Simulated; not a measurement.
# GeAsH4 (quartet): correlated methods under varied settings, part 2 of 2

Gaussian basis; the settings change from run to run. Earlier steps stand in the parts before.

### Step 6. CCSDT on UHF/STO-3G

Contents of in.yaml:

```yaml
crystal:
  periodic: [false, false, false]
  atoms:
    - {symbol: Ge, position_ang: [-0.060841, -0.000045, 1.221717]}
    - {symbol: As, position_ang: [0.066843, 0.000240, -1.195312]}
    - {symbol: H, position_ang: [0.677902, 1.250767, 1.760825]}
    - {symbol: H, position_ang: [0.674814, -1.253239, 1.759897]}
    - {symbol: H, position_ang: [-0.961710, -1.108698, -1.358010]}
    - {symbol: H, position_ang: [-0.974884, 1.096560, -1.359962]}
basis:
  gaussian: {orbitals: STO-3G}
magnetization: {spin_polarized: true, initial_magnetization: 3}
correlation: {method: ccsdt, electrons: outside_noble_gas}
output: {forces: true}
```

The run is started by

```bash
> dft run in.yaml --threads 1 --pin off --events-out ev --progress --plain --max-ram 2393MiB
```

The log of the run, shortened:

```text
Functional definition: HF
  name "HF"
  cite "Fock, Z. Phys. 61, 126 (1930) doi:10.1007/BF01340294"
  parent pbe
[...]
527 factors; integrals over basis functions are off by at most 4.7e-8 eV
[...]
mean field -116003.78488133 eV, -4263.0604641995 hartree, gradient 1.3e-6 eV, S^2 3.770313; 5 other end points of the search recorded, 0 dependent functions left out
determinant -116003.78488133 eV, -4263.0604641995 hartree, with singles and doubles -116005.95408733 eV, -4263.1401810495 hartree
determinant -116002.72539398 eV, -4263.0215287575 hartree, with singles and doubles -116004.94409390 eV, -4263.1030644758 hartree
determinant -116001.61393133 eV, -4262.9806832585 hartree, with singles and doubles -116003.94658485 eV, -4263.0664066941 hartree
28 core orbitals not correlated, not the lowest: weight in the atoms' cores, before any rotation towards them, 0.754 or more for the frozen orbitals, at most 0.258 for the correlated occupied ones
reference -116003.78488133 eV, -4263.0604641995 hartree; 8, 5 occupied and 4, 7 virtual orbitals, 527 factors
second order -1.36049538 eV of doubles, -0.00000000 eV of singles
cycle   1  -1.84574903 eV  change   -4.9e-1 eV  update   6.5e-2
[...]
cycle  22  -2.19482322 eV  change    2.6e-7 eV  update   7.8e-7
[...]
Total energy: -116005.97970456 eV, -4263.1411224653 hartree
Atom 0 at    -0.060841    -0.000045     1.221717 Å, force     1.732787    -0.012548     9.665961 eV/Å
Atom 1 at     0.066843     0.000240    -1.195312 Å, force    -0.892315     0.007025    -8.697377 eV/Å
Atom 2 at     0.677902     1.250767     1.760825 Å, force    -1.050893    -1.215267    -0.610003 eV/Å
Atom 3 at     0.674814    -1.253239     1.759897 Å, force    -1.050543     1.219401    -0.604744 eV/Å
Atom 4 at    -0.961710    -1.108698    -1.358010 Å, force     0.626729     0.271358     0.127543 eV/Å
Atom 5 at    -0.974884     1.096560    -1.359962 Å, force     0.634235    -0.269969     0.118619 eV/Å
Dipole moment:    -0.190403    -0.000061    -0.508756 e Å
```

Run time: 14 s. Hardware: 1 thread of Intel Xeon at 2.50GHz, shared host.

From the report: ⟨S²⟩ of the determinant 3.770 (pure quartet: 3.75); correlation -2.1948 eV; T1 0.008; largest double amplitude 0.08.

### Step 7. BCCD/cc-pVDZ

Changes to in.yaml since step 6:

```diff
@@ -10,5 +10,6 @@
 basis:
-  gaussian: {orbitals: STO-3G}
-magnetization: {spin_polarized: true, initial_magnetization: 3}
-correlation: {method: ccsdt, electrons: outside_noble_gas}
-output: {forces: true}
+  gaussian: {orbitals: cc-pVDZ}
+magnetization: {spin_polarized: false, initial_magnetization: 3}
+hamiltonian: {xc: {name: PBE0}}
+correlation: {method: bccd, electrons: outside_noble_gas}
+scf: {omitted_lower_state_checks: [cluster_reference]}
```

Same command.

The log of the run, shortened:

```text
Functional definition: PBE0
  name "PBE0"
  cite "Adamo & Barone, J. Chem. Phys. 110, 6158 (1999) doi:10.1063/1.478522"
  cite "Perdew, Burke & Ernzerhof, Phys. Rev. Lett. 77, 3865 (1996) doi:10.1103/PhysRevLett.77.3865"
  parent pbe
[...]
828 factors; integrals over basis functions are off by at most 1.0e-3 eV
[...]
mean field -117401.72474425 eV, -4314.4338066041 hartree, gradient 4.4e-6 eV, S^2 3.750000; 6 other end points of the search recorded, 0 dependent functions left out
28 core orbitals not correlated: weight in the atoms' cores, before any rotation towards them, 0.999 or more for the frozen orbitals, at most 0.000 for the correlated occupied ones
reference -117323.88633971 eV, -4311.5732979978 hartree; 8, 5 occupied and 38, 41 virtual orbitals, 828 factors
second order -5.32404933 eV of doubles, -0.30560864 eV of singles
cycle   1  -6.35533750 eV  change   -7.3e-1 eV  update   6.7e-2
[...]
cycle  14  -6.62707368 eV  change    5.9e-6 eV  update   1.3e-5
Total energy: -117330.51341339 eV, -4311.8168384635 hartree
Checks for a lower state left out: cluster_reference
```

It took 27 s on 1 thread of Intel Xeon at 2.50GHz, shared host.

From the report: correlation -6.6271 eV; largest double amplitude 0.05.

### Step 8. CCSD(T) on ROHF/cc-pVDZ

Changes to in.yaml since step 7:

```diff
@@ -12,4 +12,4 @@
 magnetization: {spin_polarized: false, initial_magnetization: 3}
-hamiltonian: {xc: {name: PBE0}}
-correlation: {method: bccd, electrons: outside_noble_gas}
-scf: {omitted_lower_state_checks: [cluster_reference]}
+hamiltonian: {pseudopotentials: {relativity: none}}
+correlation: {method: ccsd_t, electrons: outside_noble_gas}
+output: {forces: true}
```

Same command.

The log of the run, shortened:

```text
Functional definition: HF
  name "HF"
  cite "Fock, Z. Phys. 61, 126 (1930) doi:10.1007/BF01340294"
  parent pbe
[...]
828 factors; integrals over basis functions are off by at most 1.0e-3 eV
[...]
mean field -117324.48584255 eV, -4311.5953293210 hartree, gradient 3.9e-6 eV, S^2 3.750000; 11 other end points of the search recorded, 0 dependent functions left out
[...]
determinant -117324.48584255 eV, -4311.5953293210 hartree, with singles and doubles -117330.77251583 eV, -4311.8263603027 hartree
determinant -117324.37606514 eV, -4311.5912950754 hartree, with singles and doubles -117330.54682063 eV, -4311.8180661571 hartree
determinant -117324.26723324 eV, -4311.5872955771 hartree, with singles and doubles -117330.59407539 eV, -4311.8198027374 hartree
determinant -117323.23629509 eV, -4311.5494092988 hartree, with singles and doubles -117329.67009623 eV, -4311.7858471297 hartree
[...]
second order -5.03176082 eV of doubles, -0.07620038 eV of singles
cycle   1  -6.28938106 eV  change   -2.7e-6 eV  update   4.1e-6
[...]
cycle   7  -6.28938286 eV  change    1.6e-7 eV  update   6.7e-7
perturbative correction -0.16530283 eV, -0.0060747669 hartree
[...]
Total energy: -117330.94052824 eV, -4311.8325346450 hartree
Atom 0 at    -0.060841    -0.000045     1.221717 Å, force     0.418038    -0.009927     6.237429 eV/Å
Atom 1 at     0.066843     0.000240    -1.195312 Å, force    -0.204562     0.010393    -5.804020 eV/Å
Atom 2 at     0.677902     1.250767     1.760825 Å, force    -0.255741     0.294528    -0.067831 eV/Å
Atom 3 at     0.674814    -1.253239     1.759897 Å, force    -0.258683    -0.294530    -0.060838 eV/Å
Atom 4 at    -0.961710    -1.108698    -1.358010 Å, force     0.150989    -0.104007    -0.145373 eV/Å
Atom 5 at    -0.974884     1.096560    -1.359962 Å, force     0.149959     0.103542    -0.159367 eV/Å
Dipole moment:    -0.012139     0.000280    -0.439986 e Å
```

It took 1.9 min on 1 thread of Intel Xeon at 2.50GHz, shared host; peak memory 0.28 GiB.

From the report: correlation -6.4547 eV; T1 0.026; largest double amplitude 0.05.

### Step 9. MP2 on UHF/STO-3G

Changes to in.yaml since step 8:

```diff
@@ -10,6 +10,4 @@
 basis:
-  gaussian: {orbitals: cc-pVDZ}
-magnetization: {spin_polarized: false, initial_magnetization: 3}
-hamiltonian: {pseudopotentials: {relativity: none}}
-correlation: {method: ccsd_t, electrons: outside_noble_gas}
-output: {forces: true}
+  gaussian: {orbitals: STO-3G, fitting: {mean_field: def2-universal-jkfit}}
+magnetization: {spin_polarized: true, initial_magnetization: 3}
+correlation: {method: mp2, electrons: outside_noble_gas}
```

Same command.

The log of the run:

```text
Functional definition: HF
  name "HF"
  cite "Fock, Z. Phys. 61, 126 (1930) doi:10.1007/BF01340294"
  parent pbe
  exchange = exact_x
  correlation = 0
604 factors; integrals over basis functions are off by at most 1.7e-2 eV
mean field evaluation 1: about -116001.6161 eV, gradient 6.2e0 eV
mean field evaluation 2: about -116002.3346 eV, gradient 2.9e0 eV
mean field evaluation 4: about -116002.6757 eV, gradient 9.3e-1 eV
mean field evaluation 8: about -116002.7535 eV, gradient 1.6e-1 eV
mean field evaluation 16: about -116003.8038 eV, gradient 4.8e-2 eV
mean field -116003.80396522 eV, -4263.0611655196 hartree, gradient 1.6e-6 eV, S^2 3.770309; 2 other end points of the search recorded, 0 dependent functions left out
28 core orbitals not correlated, not the lowest: weight in the atoms' cores, before any rotation towards them, 0.755 or more for the frozen orbitals, at most 0.258 for the correlated occupied ones
reference -116003.80396522 eV, -4263.0611655196 hartree; 8, 5 occupied and 4, 7 virtual orbitals, 604 factors
second order -1.35900485 eV of doubles, -0.00000000 eV of singles
Total energy: -116005.16297007 eV, -4263.1111080266 hartree
```

Run time: 3.1 s. Hardware: 1 thread of Intel Xeon at 2.50GHz, shared host.

From the report: ⟨S²⟩ of the determinant 3.770 (pure quartet: 3.75).

### Step 10. CCSD(T) on ROHF/cc-pVDZ

Changes to in.yaml since step 9:

```diff
@@ -10,4 +10,7 @@
 basis:
-  gaussian: {orbitals: STO-3G, fitting: {mean_field: def2-universal-jkfit}}
-magnetization: {spin_polarized: true, initial_magnetization: 3}
-correlation: {method: mp2, electrons: outside_noble_gas}
+  gaussian: {orbitals: cc-pVDZ}
+magnetization: {spin_polarized: false, initial_magnetization: 3}
+hamiltonian: {pseudopotentials: {relativity: scalar}}
+correlation: {method: ccsd_t, electrons: outside_noble_gas}
+scf: {lower_state_search: off}
+output: {forces: true}
```

Same command.

The log of the run, shortened:

```text
Functional definition: HF
  name "HF"
  cite "Fock, Z. Phys. 61, 126 (1930) doi:10.1007/BF01340294"
  parent pbe
[...]
830 factors; integrals over basis functions are off by at most 1.0e-3 eV
[...]
mean field -118318.25146548 eV, -4348.1155423651 hartree, gradient 2.3e-6 eV, S^2 3.750000; 0 other end points of the search recorded, 0 dependent functions left out
28 core orbitals not correlated: weight in the atoms' cores, before any rotation towards them, 0.999 or more for the frozen orbitals, at most 0.000 for the correlated occupied ones
reference -118318.25146548 eV, -4348.1155423651 hartree; 8, 5 occupied and 38, 41 virtual orbitals, 830 factors
second order -5.05562907 eV of doubles, -0.07491965 eV of singles
cycle   1  -5.96552012 eV  change   -8.3e-1 eV  update   7.5e-2
[...]
cycle  22  -6.31476900 eV  change   -2.0e-8 eV  update   4.1e-7
perturbative correction -0.16672920 eV, -0.0061271852 hartree
[...]
Total energy: -118324.73296368 eV, -4348.3537330308 hartree
Relativity: scalar
Atom 0 at    -0.060841    -0.000045     1.221717 Å, force     0.548789    -0.007628     6.228227 eV/Å
Atom 1 at     0.066843     0.000240    -1.195312 Å, force    -0.259156     0.006220    -5.758626 eV/Å
Atom 2 at     0.677902     1.250767     1.760825 Å, force    -0.297867     0.260633    -0.058142 eV/Å
Atom 3 at     0.674814    -1.253239     1.759897 Å, force    -0.300170    -0.260590    -0.052860 eV/Å
Atom 4 at    -0.961710    -1.108698    -1.358010 Å, force     0.154876    -0.015605    -0.173694 eV/Å
Atom 5 at    -0.974884     1.096560    -1.359962 Å, force     0.153527     0.016969    -0.184905 eV/Å
Dipole moment:    -0.010208     0.000106    -0.416241 e Å
Checks for a lower state left out: starts, cluster_reference, orbital_swaps, neighbouring_geometries, increment
```

It took 32 s on 1 thread of Intel Xeon at 2.50GHz, shared host; peak memory 0.28 GiB.

From the report: correlation -6.4815 eV; T1 0.027; largest double amplitude 0.05.

### Step 11. All runs side by side

| level | correlated | functions | energy (eV) | time |
| --- | --- | --- | --- | --- |
| BCCD on ROHF/6-31G | outside noble gas | 66 | -117310.3616 | 58 s |
| MRCISD+Q(7,6)/STO-3G | outside noble gas | 40 | -116005.9944 | 9 s |
| BCCD(T) on ROHF/6-31G* | outside noble gas | 78 | -117315.8874 | 91 s |
| MP2 on ROHF/cc-pVDZ | outside noble gas | 74 | -117329.5938 | 39 s |
| CCSDT on UHF/STO-3G | outside noble gas | 40 | -116005.9797 | 14 s |
| BCCD/cc-pVDZ (on PBE0 orbitals) | outside noble gas | 74 | -117330.5134 | 27 s |
| CCSD(T) on ROHF/cc-pVDZ | outside noble gas | 74 | -117330.9405 | 1.9 min |
| MP2 on UHF/STO-3G | outside noble gas | 40 | -116005.1630 | 3.1 s |
| CCSD(T) on ROHF/cc-pVDZ (relativity set) | outside noble gas | 74 | -118324.7330 | 32 s |

### Step 12. Summary of results

This closing draws on all 2 parts.

```
quantity                             value
    runs                                 9
quickest          MP2 on UHF/STO-3G, 3.1 s
 slowest  CCSD(T) on ROHF/cc-pVDZ, 1.9 min
```

**Reading.** Total energies in different bases, with other cores or another treatment of relativity can't be set against each other. CCSD(T) on ROHF/cc-pVDZ took 36 times as long as MP2 on UHF/STO-3G; the jobs differ in more than the method.
